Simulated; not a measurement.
# SiO2: relaxing cell and atoms and phonons

The task, for SiO2: 2 runs in a chain (relaxing cell and atoms and phonons).

Computed with an electronic-structure code (DFT blyp, scalar-relativistic, plane waves, PAW, unless a step's input says otherwise).

### Step 1. Starting point

It takes space group P3_121 (No. 152, trigonal). Conventional cell: a = 4.916 Å, b = 4.916 Å, c = 5.409 Å, α = 90.00°, β = 90.00°, γ = 120.00°. Si (site symmetry 2) has 4 O at 1.61 Å as nearest neighbours. O (site symmetry 1) has 2 Si at 1.61 Å as nearest neighbours.

Coordinates:

```
CELL_PARAMETERS angstrom
4.91580 0.00000 0.00000
-2.45790 4.25721 0.00000
0.00000 0.00000 5.40910
ATOMIC_POSITIONS crystal
Si 0.53030 0.00000 0.33333
Si 0.00000 0.53030 0.66667
Si 0.46970 0.46970 0.00000
O 0.14620 0.41420 0.88100
O 0.58580 0.73200 0.21433
O 0.26800 0.85380 0.54767
O 0.41420 0.14620 0.11900
O 0.73200 0.58580 0.78567
O 0.85380 0.26800 0.45233
```

The structure rests on an entry of the Crystallography Open Database; cell or positions may have been set otherwise for this series.

### Step 2. Relaxing cell and atoms: SiO2, no spin

Input file input.yaml:

```yaml
crystal:
  lattice:
    - [4.9158, 0.0, 0.0]
    - [-2.4579, 4.2572076799, 0.0]
    - [0.0, 0.0, 5.4091]
  atoms:
    - { symbol: Si, position: [0.5303, 0.0, 0.3333333333] }
    - { symbol: Si, position: [0.0, 0.5303, 0.6666666667] }
    - { symbol: Si, position: [0.4697, 0.4697, 0.0] }
    - { symbol: O, position: [0.1462, 0.4142, 0.881] }
    - { symbol: O, position: [0.5858, 0.732, 0.2143333333] }
    - { symbol: O, position: [0.268, 0.8538, 0.5476666667] }
    - { symbol: O, position: [0.4142, 0.1462, 0.119] }
    - { symbol: O, position: [0.732, 0.5858, 0.7856666667] }
    - { symbol: O, position: [0.8538, 0.268, 0.4523333333] }
scf:
  occupations: { method: fixed }
output:
  forces: true
  stress: true
hamiltonian:
  xc: blyp
kpoints:
  mp_grid: { grid: [4, 4, 4] }
relax:
  f_tol: 0.002
  cell: { stress_tol: 0.02 }
```

Command:

```bash
$ dft run input.yaml --threads 4 --pin off --max-ram 14336MiB --backend cpu --events-out ev --progress --plain --runs-dir out
```

The program printed:

```text
Warning: RAYON_NUM_THREADS=4 ignored (pool sized by the plan → 4); use --threads N
Engine: dft, x86_64-unknown-linux-gnu
Pseudopotentials: kind: paw
Pseudopotential: Si, paw, valence charge 4, recommended cutoff 420 eV (normal), Si.paw
Pseudopotential: O, paw, valence charge 6, recommended cutoff 420 eV (normal), O.paw
Functional definition: BLYP
  parameter beta = 0.0042
  parameter a = 0.04918
  parameter b = 0.132
  parameter c = 0.2533
  parameter d = 0.349
  exchange = b88_x(beta = beta)
  correlation = lyp_c(a = a, b = b, c = c, d = d)
Crystal: 9 atoms, lattice volume = 113.199 Å³
Basis set: ecut = 420 eV, 2209 PW (Γ), exchange–correlation on 72×72×80 points (8 copies of the dense FFT grid, shifted against one another)
Bands: 33, of which v1, the nominal top of the filled ones, is band 24 counted from 1 (23 counted from 0)
Symmetry: 6 space group operations
Space group: P3121 (ITA 152), of the structure as read, at distance tolerance 4.8e-5 Å
k-points: 13 of 64 (time reversal used)
Non-local potential: Si, projectors of the file, l = 0: 2, l = 1: 2, l = 2: 2
Non-local potential: O, projectors of the file, l = 0: 2, l = 1: 2, l = 2: 1
PAW form: soft (Blöchl's): semilocal exchange-correlation on the pseudo side does not see the compensation charge
PAW frozen core: Si, regenerated for the run's functional, and the local potential with it (the file was generated under x = pbe(κ = 0.804, μ = 0.2195149727645171), c = pbe(β = 0.06672455060314922))
PAW frozen core: O, regenerated for the run's functional, and the local potential with it (the file was generated under x = pbe(κ = 0.804, μ = 0.2195149727645171), c = pbe(β = 0.06672455060314922))
PAW one-centre angular grid: Si, 110 points (default); XC on 64 Gauss nodes
PAW one-centre angular grid: O, 110 points (default); XC on 64 Gauss nodes
Initial density: superposition of atomic densities (neutral atoms: chi_scale 0, normalization atom), corrected by the library's trained network
Initial wavefunctions: pseudopotential atomic-orbital guess
Functional: x = b88, c = lyp
SCF iter   1: F=—  HF=-5345.303886 eV  |F-HF|=—  |Δ(HF+E_count)|=         —  Δρ=1.45e-2  dr2=1.37e-1  ethr=1.77e-3  ⟨swp⟩=4.9  Hψ=1949  notcnv=0  defer=81
preconditioner: auto → Resta (q_TF=auto, 2.365 Å⁻¹)  ε∞=3.0  [insulator: Δε(μ)=6.202 eV  Ē_g=17.170 eV  n_scr=22 (ndim 8)  ℏωp=24.2 eV  f_vac=0.113  ε∞_Penn≈3.0]
SCF iter   2: F=—  HF=-5345.259853 eV  |F-HF|=—  |Δ(HF+E_count)|=   4.40e-2  Δρ=1.63e-3  dr2=1.98e-3  ethr=2.86e-4  ⟨swp⟩=2.0  Hψ=786  notcnv=0  defer=89
SCF iter   3: F=—  HF=-5345.260114 eV  |F-HF|=—  |Δ(HF+E_count)|=   2.60e-4  Δρ=9.05e-4  dr2=5.59e-4  ethr=4.13e-6  ⟨swp⟩=2.2  Hψ=667  notcnv=0  defer=77
automatic band count: iteration 3 solves 32 bands in place of 33: the levels show a gap, and the empty bands left out lie too high to hold charge; the band table lists the bands solved (type scf.n_extra_bands for more)
SCF iter   4: F=—  HF=-5345.260203 eV  |F-HF|=—  |Δ(HF+E_count)|=   8.91e-5  Δρ=8.91e-5  dr2=9.68e-6  ethr=1.17e-6  ⟨swp⟩=2.2  Hψ=604  notcnv=0  defer=77
SCF iter   5: F=—  HF=-5345.260213 eV  |F-HF|=—  |Δ(HF+E_count)|=   9.93e-6  Δρ=1.92e-5  dr2=3.01e-7  ethr=2.02e-8  ⟨swp⟩=2.7  Hψ=752  notcnv=0  defer=53
SCF iter   6: F=-5345.260213 eV  HF=-5345.260213 eV  |F-HF|=3.07e-9  |Δ(HF+E_count)|=   1.19e-7  Δρ=7.60e-6  dr2=3.78e-8  ethr=2.08e-10  ⟨swp⟩=4.2  Hψ=1406  notcnv=0
SCF 1 converged in 6 iterations: F = -5345.260213 eV  dr2 = 3.78e-8
relax step   1: F+E_penalty+E_count = -5345.26021285 eV  Δ(F+E_penalty+E_count) = +0.000e0 eV  max|allowed force component| = 3.306e-1 eV/Å  Δτ_max = 0.0000 Å  P = +8.601 GPa  Ω = 113.199 Å³  (6 SCF iters, dr2 threshold 1.00e-7 eV, accepted)
Crystal: 9 atoms, lattice volume = 115.999 Å³
Basis set: ecut = 420 eV, 2245 PW (Γ), exchange–correlation on 72×72×80 points (8 copies of the dense FFT grid, shifted against one another)
Initial density: handed on by an earlier stage of this run
Initial wavefunctions: those handed on with the density
iter 1 solved again at ethr=6.76e-5 eV; its pass at ethr=3.10e-3 eV (dr2=3.24e-2 eV) is discarded
SCF iter   1: F=—  HF=-5345.357428 eV  |F-HF|=—  |Δ(HF+E_count)|=         —  Δρ=5.64e-3  dr2=3.29e-2  ethr=6.76e-5  ⟨swp⟩=2.2  Hψ=1634  notcnv=0  defer=26
automatic band count: iteration 1 solves 28 bands in place of 33: the levels show a gap, and the empty bands left out lie too high to hold charge; the band table lists the bands solved (type scf.n_extra_bands for more)
preconditioner: auto → Resta (q_TF=auto, 2.355 Å⁻¹)  ε∞=3.3  [insulator: Δε(μ)=5.860 eV  Ē_g=15.734 eV  n_scr=22 (ndim 8)  ℏωp=23.9 eV  f_vac=0.129  ε∞_Penn≈3.3]
SCF iter   2: F=—  HF=-5345.347297 eV  |F-HF|=—  |Δ(HF+E_count)|=   1.01e-2  Δρ=1.85e-3  dr2=2.77e-3  ethr=6.76e-5  ⟨swp⟩=2.3  Hψ=630  notcnv=0  defer=25
SCF iter   3: F=—  HF=-5345.346527 eV  |F-HF|=—  |Δ(HF+E_count)|=   7.70e-4  Δρ=8.84e-4  dr2=8.40e-4  ethr=5.78e-6  ⟨swp⟩=2.0  Hψ=391  notcnv=0  defer=25
SCF iter   4: F=—  HF=-5345.346267 eV  |F-HF|=—  |Δ(HF+E_count)|=   2.60e-4  Δρ=1.17e-4  dr2=1.11e-5  ethr=1.75e-6  ⟨swp⟩=3.0  Hψ=703  notcnv=0  defer=25
SCF iter   5: F=-5345.346269 eV  HF=-5345.346269 eV  |F-HF|=6.60e-10  |Δ(HF+E_count)|=   1.44e-6  Δρ=1.95e-5  dr2=1.90e-7  ethr=1.87e-9  ⟨swp⟩=5.0  Hψ=1449  notcnv=0
SCF 2 converged in 5 iterations: F = -5345.346269 eV  dr2 = 1.90e-7
relax step   2: F+E_penalty+E_count = -5345.34626874 eV  Δ(F+E_penalty+E_count) = -8.606e-2 eV  max|allowed force component| = 1.584e-1 eV/Å  Δτ_max = 0.0093 Å  P = +4.208 GPa  Ω = 115.999 Å³  energy of the carried Pulay correction = -1.320e-2 eV  (5 SCF iters, dr2 threshold 9.00e-7 eV, accepted)
Crystal: 9 atoms, lattice volume = 119.153 Å³
Basis set: ecut = 420 eV, 2317 PW (Γ), exchange–correlation on 72×72×80 points (8 copies of the dense FFT grid, shifted against one another)
iter 1 solved again at ethr=7.85e-5 eV; its pass at ethr=3.10e-3 eV (dr2=3.77e-2 eV) is discarded
SCF iter   1: F=—  HF=-5345.382249 eV  |F-HF|=—  |Δ(HF+E_count)|=         —  Δρ=5.98e-3  dr2=3.75e-2  ethr=7.85e-5  ⟨swp⟩=2.2  Hψ=1559  notcnv=0  defer=25
automatic band count: iteration 1 solves 28 bands in place of 33: the levels show a gap, and the empty bands left out lie too high to hold charge; the band table lists the bands solved (type scf.n_extra_bands for more)
preconditioner: auto → Resta (q_TF=auto, 2.345 Å⁻¹)  ε∞=3.3  [insulator: Δε(μ)=5.683 eV  Ē_g=15.507 eV  n_scr=22 (ndim 8)  ℏωp=23.6 eV  f_vac=0.141  ε∞_Penn≈3.3]
SCF iter   2: F=—  HF=-5345.371240 eV  |F-HF|=—  |Δ(HF+E_count)|=   1.10e-2  Δρ=2.15e-3  dr2=3.50e-3  ethr=7.81e-5  ⟨swp⟩=2.5  Hψ=631  notcnv=0  defer=25
SCF iter   3: F=—  HF=-5345.370403 eV  |F-HF|=—  |Δ(HF+E_count)|=   8.37e-4  Δρ=1.01e-3  dr2=1.03e-3  ethr=7.29e-6  ⟨swp⟩=2.0  Hψ=391  notcnv=0  defer=25
SCF iter   4: F=—  HF=-5345.370139 eV  |F-HF|=—  |Δ(HF+E_count)|=   2.64e-4  Δρ=1.30e-4  dr2=1.37e-5  ethr=2.14e-6  ⟨swp⟩=3.0  Hψ=703  notcnv=0  defer=25
SCF iter   5: F=—  HF=-5345.370144 eV  |F-HF|=—  |Δ(HF+E_count)|=   5.00e-6  Δρ=1.92e-5  dr2=2.79e-7  ethr=1.87e-9  ⟨swp⟩=3.6  Hψ=1714  notcnv=0
SCF iter   6: F=-5345.370144 eV  HF=-5345.370144 eV  |F-HF|=1.41e-8  |Δ(HF+E_count)|=   6.04e-8  Δρ=4.32e-6  dr2=1.75e-8  ethr=5.82e-10  ⟨swp⟩=2.0  Hψ=1309  notcnv=0
SCF 3 converged in 6 iterations: F = -5345.370144 eV  dr2 = 1.75e-8
relax step   3: F+E_penalty+E_count = -5345.37014393 eV  Δ(F+E_penalty+E_count) = -2.388e-2 eV  max|allowed force component| = 6.702e-2 eV/Å  Δτ_max = 0.0144 Å  P = -0.018 GPa  Ω = 119.153 Å³  energy of the carried Pulay correction = -2.769e-2 eV  (6 SCF iters, dr2 threshold 9.00e-7 eV, accepted)
[... from here on, the SCF cycles and remarks between the steps are left out ...]
relax step   4: F+E_penalty+E_count = -5345.37392964 eV  Δ(F+E_penalty+E_count) = -3.786e-3 eV  max|allowed force component| = 7.712e-2 eV/Å  Δτ_max = 0.0932 Å  P = +1.100 GPa  Ω = 121.342 Å³  energy of the carried Pulay correction = -3.752e-2 eV  (7 SCF iters, dr2 threshold 2.81e-7 eV, accepted)
relax step   5: F+E_penalty+E_count = -5345.37395546 eV  Δ(F+E_penalty+E_count) = -2.582e-5 eV  max|allowed force component| = 5.982e-3 eV/Å  Δτ_max = 0.0025 Å  P = -0.009 GPa  Ω = 122.152 Å³  energy of the carried Pulay correction = -4.110e-2 eV  (5 SCF iters, dr2 threshold 9.00e-7 eV, accepted)
relax step   6: F+E_penalty+E_count = -5345.37406125 eV  Δ(F+E_penalty+E_count) = -1.058e-4 eV  max|allowed force component| = 3.958e-4 eV/Å  Δτ_max = 0.0005 Å  P = -0.001 GPa  Ω = 122.131 Å³  energy of the carried Pulay correction = -4.101e-2 eV  (5 SCF iters, dr2 threshold 2.24e-9 eV, accepted)
relax step   7: F+E_penalty+E_count = -5345.43584008 eV  Δ(F+E_penalty+E_count) = -6.178e-2 eV  max|allowed force component| = 1.021e-3 eV/Å  Δτ_max = 0.0000 Å  P = +0.788 GPa  Ω = 122.131 Å³  stress off target by 8.04e-1 GPa  SCF on the basis re-selected at this cell (its energy is not comparable with the rows above)  (6 SCF iters)
relax step   8: F+E_penalty+E_count = -5345.43383771 eV  Δ(F+E_penalty+E_count) = +2.002e-3 eV  max|allowed force component| = 5.192e-3 eV/Å  Δτ_max = 0.0381 Å  P = +0.154 GPa  Ω = 123.755 Å³  energy of the carried Pulay correction = -7.393e-3 eV  (6 SCF iters, dr2 threshold 9.00e-7 eV, accepted)
relax step   9: F+E_penalty+E_count = -5345.43125960 eV  Δ(F+E_penalty+E_count) = +2.578e-3 eV  max|allowed force component| = 3.690e-3 eV/Å  Δτ_max = 0.0238 Å  P = +0.028 GPa  Ω = 124.487 Å³  energy of the carried Pulay correction = -1.092e-2 eV  (6 SCF iters, dr2 threshold 6.00e-8 eV, accepted)
relax step  10: F+E_penalty+E_count = -5345.43020892 eV  Δ(F+E_penalty+E_count) = +1.051e-3 eV  max|allowed force component| = 1.589e-3 eV/Å  Δτ_max = 0.0088 Å  P = +0.007 GPa  Ω = 124.728 Å³  energy of the carried Pulay correction = -1.210e-2 eV  (6 SCF iters, dr2 threshold 7.34e-9 eV, accepted)
relax step  11: F+E_penalty+E_count = -5345.42960190 eV  Δ(F+E_penalty+E_count) = +6.070e-4 eV  max|allowed force component| = 2.673e-3 eV/Å  Δτ_max = 0.0046 Å  P = -0.018 GPa  Ω = 124.852 Å³  energy of the carried Pulay correction = -1.271e-2 eV  (7 SCF iters, accepted)
relax step  12: F+E_penalty+E_count = -5345.42964906 eV  Δ(F+E_penalty+E_count) = -4.716e-5 eV  max|allowed force component| = 2.078e-3 eV/Å  Δτ_max = 0.0002 Å  P = +0.003 GPa  Ω = 124.843 Å³  energy of the carried Pulay correction = -1.267e-2 eV  (5 SCF iters, dr2 threshold 1.75e-9 eV, accepted)
relax step  13: F+E_penalty+E_count = -5345.42966961 eV  Δ(F+E_penalty+E_count) = -2.055e-5 eV  max|allowed force component| = 3.027e-5 eV/Å  Δτ_max = 0.0002 Å  P = +0.000 GPa  Ω = 124.839 Å³  energy of the carried Pulay correction = -1.265e-2 eV  (5 SCF iters, dr2 threshold 2.70e-10 eV, accepted)
relax step  14: F+E_penalty+E_count = -5345.44215314 eV  Δ(F+E_penalty+E_count) = -1.248e-2 eV  max|allowed force component| = 3.418e-4 eV/Å  Δτ_max = 0.0000 Å  P = +0.061 GPa  Ω = 124.839 Å³  stress off target by 6.66e-2 GPa  SCF on the basis re-selected at this cell (its energy is not comparable with the rows above)  (6 SCF iters)
relax step  15: F+E_penalty+E_count = -5345.44157649 eV  Δ(F+E_penalty+E_count) = +5.766e-4 eV  max|allowed force component| = 3.833e-4 eV/Å  Δτ_max = 0.0038 Å  P = +0.003 GPa  Ω = 124.979 Å³  energy of the carried Pulay correction = -6.072e-4 eV  (6 SCF iters, dr2 threshold 1.11e-8 eV, accepted)
relax step  16: F+E_penalty+E_count = -5345.44129267 eV  Δ(F+E_penalty+E_count) = +2.838e-4 eV  max|allowed force component| = 1.441e-3 eV/Å  Δτ_max = 0.0030 Å  P = +0.012 GPa  Ω = 125.045 Å³  energy of the carried Pulay correction = -8.938e-4 eV  (7 SCF iters, accepted)
iter 1 solved again at ethr=4.82e-8 eV; its pass at ethr=3.10e-3 eV (dr2=2.32e-5 eV) is discarded
SCF iter   1: F=—  HF=-5345.442210 eV  |F-HF|=—  |Δ(HF+E_count)|=         —  Δρ=1.77e-5  dr2=5.47e-8  ethr=4.82e-8  ⟨swp⟩=3.2  Hψ=3112  notcnv=0  defer=91
preconditioner: auto → Resta (q_TF=auto, 2.326 Å⁻¹)  ε∞=2.9  [insulator: Δε(μ)=5.595 eV  Ē_g=16.563 eV  n_scr=22 (ndim 8)  ℏωp=23.0 eV  f_vac=0.181  ε∞_Penn≈2.9]
SCF iter   2: F=—  HF=-5345.442264 eV  |F-HF|=—  |Δ(HF+E_count)|=   5.41e-5  Δρ=8.45e-6  dr2=1.33e-8  ethr=1.14e-10  ⟨swp⟩=3.0  Hψ=775  notcnv=0  defer=87
SCF iter   3: F=—  HF=-5345.442264 eV  |F-HF|=—  |Δ(HF+E_count)|=   2.23e-8  Δρ=2.52e-6  dr2=1.05e-9  ethr=2.77e-11  ⟨swp⟩=2.6  Hψ=710  notcnv=0  defer=87
SCF iter   4: F=-5345.442264 eV  HF=-5345.442264 eV  |F-HF|=4.82e-11  |Δ(HF+E_count)|=   1.79e-9  Δρ=1.27e-7  dr2=6.08e-12  ethr=1.00e-12  ⟨swp⟩=5.0  Hψ=2212  notcnv=0
SCF 17 converged in 4 iterations: F = -5345.442264 eV  dr2 = 6.08e-12
relax step  17: F+E_penalty+E_count = -5345.44226414 eV  Δ(F+E_penalty+E_count) = -9.715e-4 eV  max|allowed force component| = 1.474e-3 eV/Å  Δτ_max = 0.0000 Å  P = +0.014 GPa  Ω = 125.045 Å³  stress off target by 1.52e-2 GPa  SCF on the basis re-selected at this cell (its energy is not comparable with the rows above)  (4 SCF iters)
basis re-selected at this cell: Δ(F+E_penalty+E_count) = -9.715e-4 eV, ΔP = +0.002 GPa vs the last step (what re-selecting the basis moved, of the pressure what is left beyond the Pulay correction that the steps carried, after the strain that the cell walked since its last selection, with what the two solves' SCF thresholds leave and, on support functions, any second-order correction that the steps lacked; it is no measure of the basis error at this ecutwfc). This SCF's stress stands 1.52e-2 GPa from its target on what of the cell is left free (relax.cell.stress_tol is 2.00e-2 GPa) and its largest allowed force component is 1.47e-3 eV/Å (relax.f_tol is 2.00e-3 eV/Å): within both
SCF converged after 4 iterations
Free energy (F): -5345.442264 eV
Harris-Foulkes:  -5345.442264 eV  (|F-HF|=4.82e-11)
Internal energy: -5345.442264 eV  (E = F + TS)
E sigma→0 (E₀):  -5345.442264 eV
Fermi energy:    1.928192 eV
--- Per-component energies (eV) ---
  E_band       = -232.031820
  E_kinetic    = 1203.967341
  E_local      = -3167.299259  (includes V_loc(G=0)·N_el)
  E_nonlocal   = 365.451918
  E_hartree    = 1149.356783
  E_xc         = -603.818961
  E_vxc        = -698.175954  (∫ρ·V_xc dr)
  E_paw        = -2525.496485  (= ΣΔE_a)
  E_vpaw       = -234.705428  (= ΣTr[D̂ρ^β])
  E_aug_tail   = 0.015916  (compensation charges beyond the density's cutoff)
  E_ewald      = -1767.679387
  E_core_change = 0.059870  (= ΣΔE_core)
  E_smearing   = -0.000000  (= −TS)
  E_closure    = -0.000000  (closes the sum)
  Σ components = -5345.442264   (vs F -5345.442264, Δ=0.00e0)
--- Forces (eV/Å), atoms counted from 1 ---
  atom   1  Si    -0.00029844     0.00000000    -0.00000000
  atom   2  Si     0.00014922    -0.00025845    -0.00000000
  atom   3  Si     0.00014922     0.00025845     0.00000000
  atom   4  O     -0.00114782    -0.00095976    -0.00067310
  atom   5  O      0.00140509    -0.00051416    -0.00067310
  atom   6  O     -0.00025727     0.00147392    -0.00067310
  atom   7  O     -0.00025727    -0.00147392     0.00067310
  atom   8  O     -0.00114782     0.00095976     0.00067310
  atom   9  O      0.00140509     0.00051416     0.00067310
  max |Σ_I F_I| component: 3.16e-17 eV/Å
--- Stress (GPa, compression-positive) ---
        0.015186      -0.000000      -0.000000
        0.000000       0.015186       0.000000
       -0.000000       0.000000       0.011666
  P = ⅓ Tr σ = 0.0140 GPa (0.140 kbar)
--- Relaxed structure (14 steps of the walk, 14 accepted, 3 SCFs on fresh bases) ---
  F+E_penalty+E_count = -5345.44226414 eV   max|allowed force component| = 1.474e-3 eV/Å   (the final SCF, on the basis selected at the relaxed cell)
  cell:  # Å, volume = 125.0454 Å³
    - [5.089232943704308, -1.283661648960874e-17, 1.4795710261862831e-33]
    - [-2.544616471852154, 4.407405015024589, 1.6896078417038098e-33]
    - [1.628045819147718e-33, 3.086725521387889e-33, 5.574838739106778]
  atoms:
    - { symbol: Si, position: [0.5144256022248768, 6.03630567411187e-19, 0.3333333333333333] }
    - { symbol: Si, position: [-4.467166489931244e-34, 0.5144256022248768, 0.6666666666666666] }
    - { symbol: Si, position: [0.48557439777512323, 0.48557439777512335, 2.7449199344897888e-19] }
    - { symbol: O, position: [0.17882999821577036, 0.4173252027696199, 0.85741904354948] }
    - { symbol: O, position: [0.5826747972303802, 0.7615047954461505, 0.19075237688281335] }
    - { symbol: O, position: [0.23849520455384934, 0.8211700017842294, 0.5240857102161467] }
    - { symbol: O, position: [0.4173252027696197, 0.17882999821577034, 0.1425809564505199] }
    - { symbol: O, position: [0.7615047954461505, 0.5826747972303803, 0.8092476231171867] }
    - { symbol: O, position: [0.8211700017842293, 0.2384952045538494, 0.4759142897838533] }
```

Run time: 9.6 s. Hardware: 4 threads of Intel Xeon 6975P-C (Granite Rapids), shared host; peak memory 0.44 GiB.

Relaxation path:

| step | E - E(step 1) (eV/cell) | largest force component (eV/Å) | pressure (GPa) | volume (Å³) |
| --- | --- | --- | --- | --- |
| 1 | 0.0000 | 0.3306 | 8.60 | 113.20 |
| 2 | -0.0861 | 0.1584 | 4.21 | 116.00 |
| 3 | -0.1099 | 0.0670 | -0.02 | 119.15 |
| 4 | -0.1137 | 0.0771 | 1.10 | 121.34 |
| 5 | -0.1137 | 0.0060 | -0.01 | 122.15 |
| 6 | -0.1138 | 0.0004 | 0.00 | 122.13 |
| 7 | -0.1756 | 0.0010 | 0.79 | 122.13 |
| 8 | -0.1736 | 0.0052 | 0.15 | 123.76 |
| 9 | -0.1710 | 0.0037 | 0.03 | 124.49 |
| 10 | -0.1700 | 0.0016 | 0.01 | 124.73 |
| 11 | -0.1694 | 0.0027 | -0.02 | 124.85 |
| 12 | -0.1694 | 0.0021 | 0.00 | 124.84 |
| 13 | -0.1695 | 0.0000 | 0.00 | 124.84 |
| 14 | -0.1819 | 0.0003 | 0.06 | 124.84 |
| 15 | -0.1814 | 0.0004 | 0.00 | 124.98 |
| 16 | -0.1811 | 0.0014 | 0.01 | 125.05 |
| 17 | -0.1821 | 0.0015 | 0.01 | 125.05 |

Step 1 is the start. Steps 7, 14, 17 each repeat the geometry before them on a plane-wave basis chosen anew, so the energy can jump there without any move. The walk judges its steps with a correction for the finite basis (Pulay term) that this column leaves out, so accepted steps can climb here and lower ones be refused.

|  | before | after | change |
| --- | --- | --- | --- |
| a (Å) | 4.916 | 5.089 | +3.5 % |
| b (Å) | 4.916 | 5.089 | +3.5 % |
| c (Å) | 5.409 | 5.575 | +3.1 % |
| volume (Å³/atom) | 12.58 | 13.89 | +10.5 % |
| shortest distance (Å) | 1.607 | 1.627 | +1.2 % |
| space group (0.01 Å) | P3_121 | P3_121 | same |

The run keeps the 6 symmetry operations of the start, so it could not have lowered the symmetry.

[end of part 1 of 2]
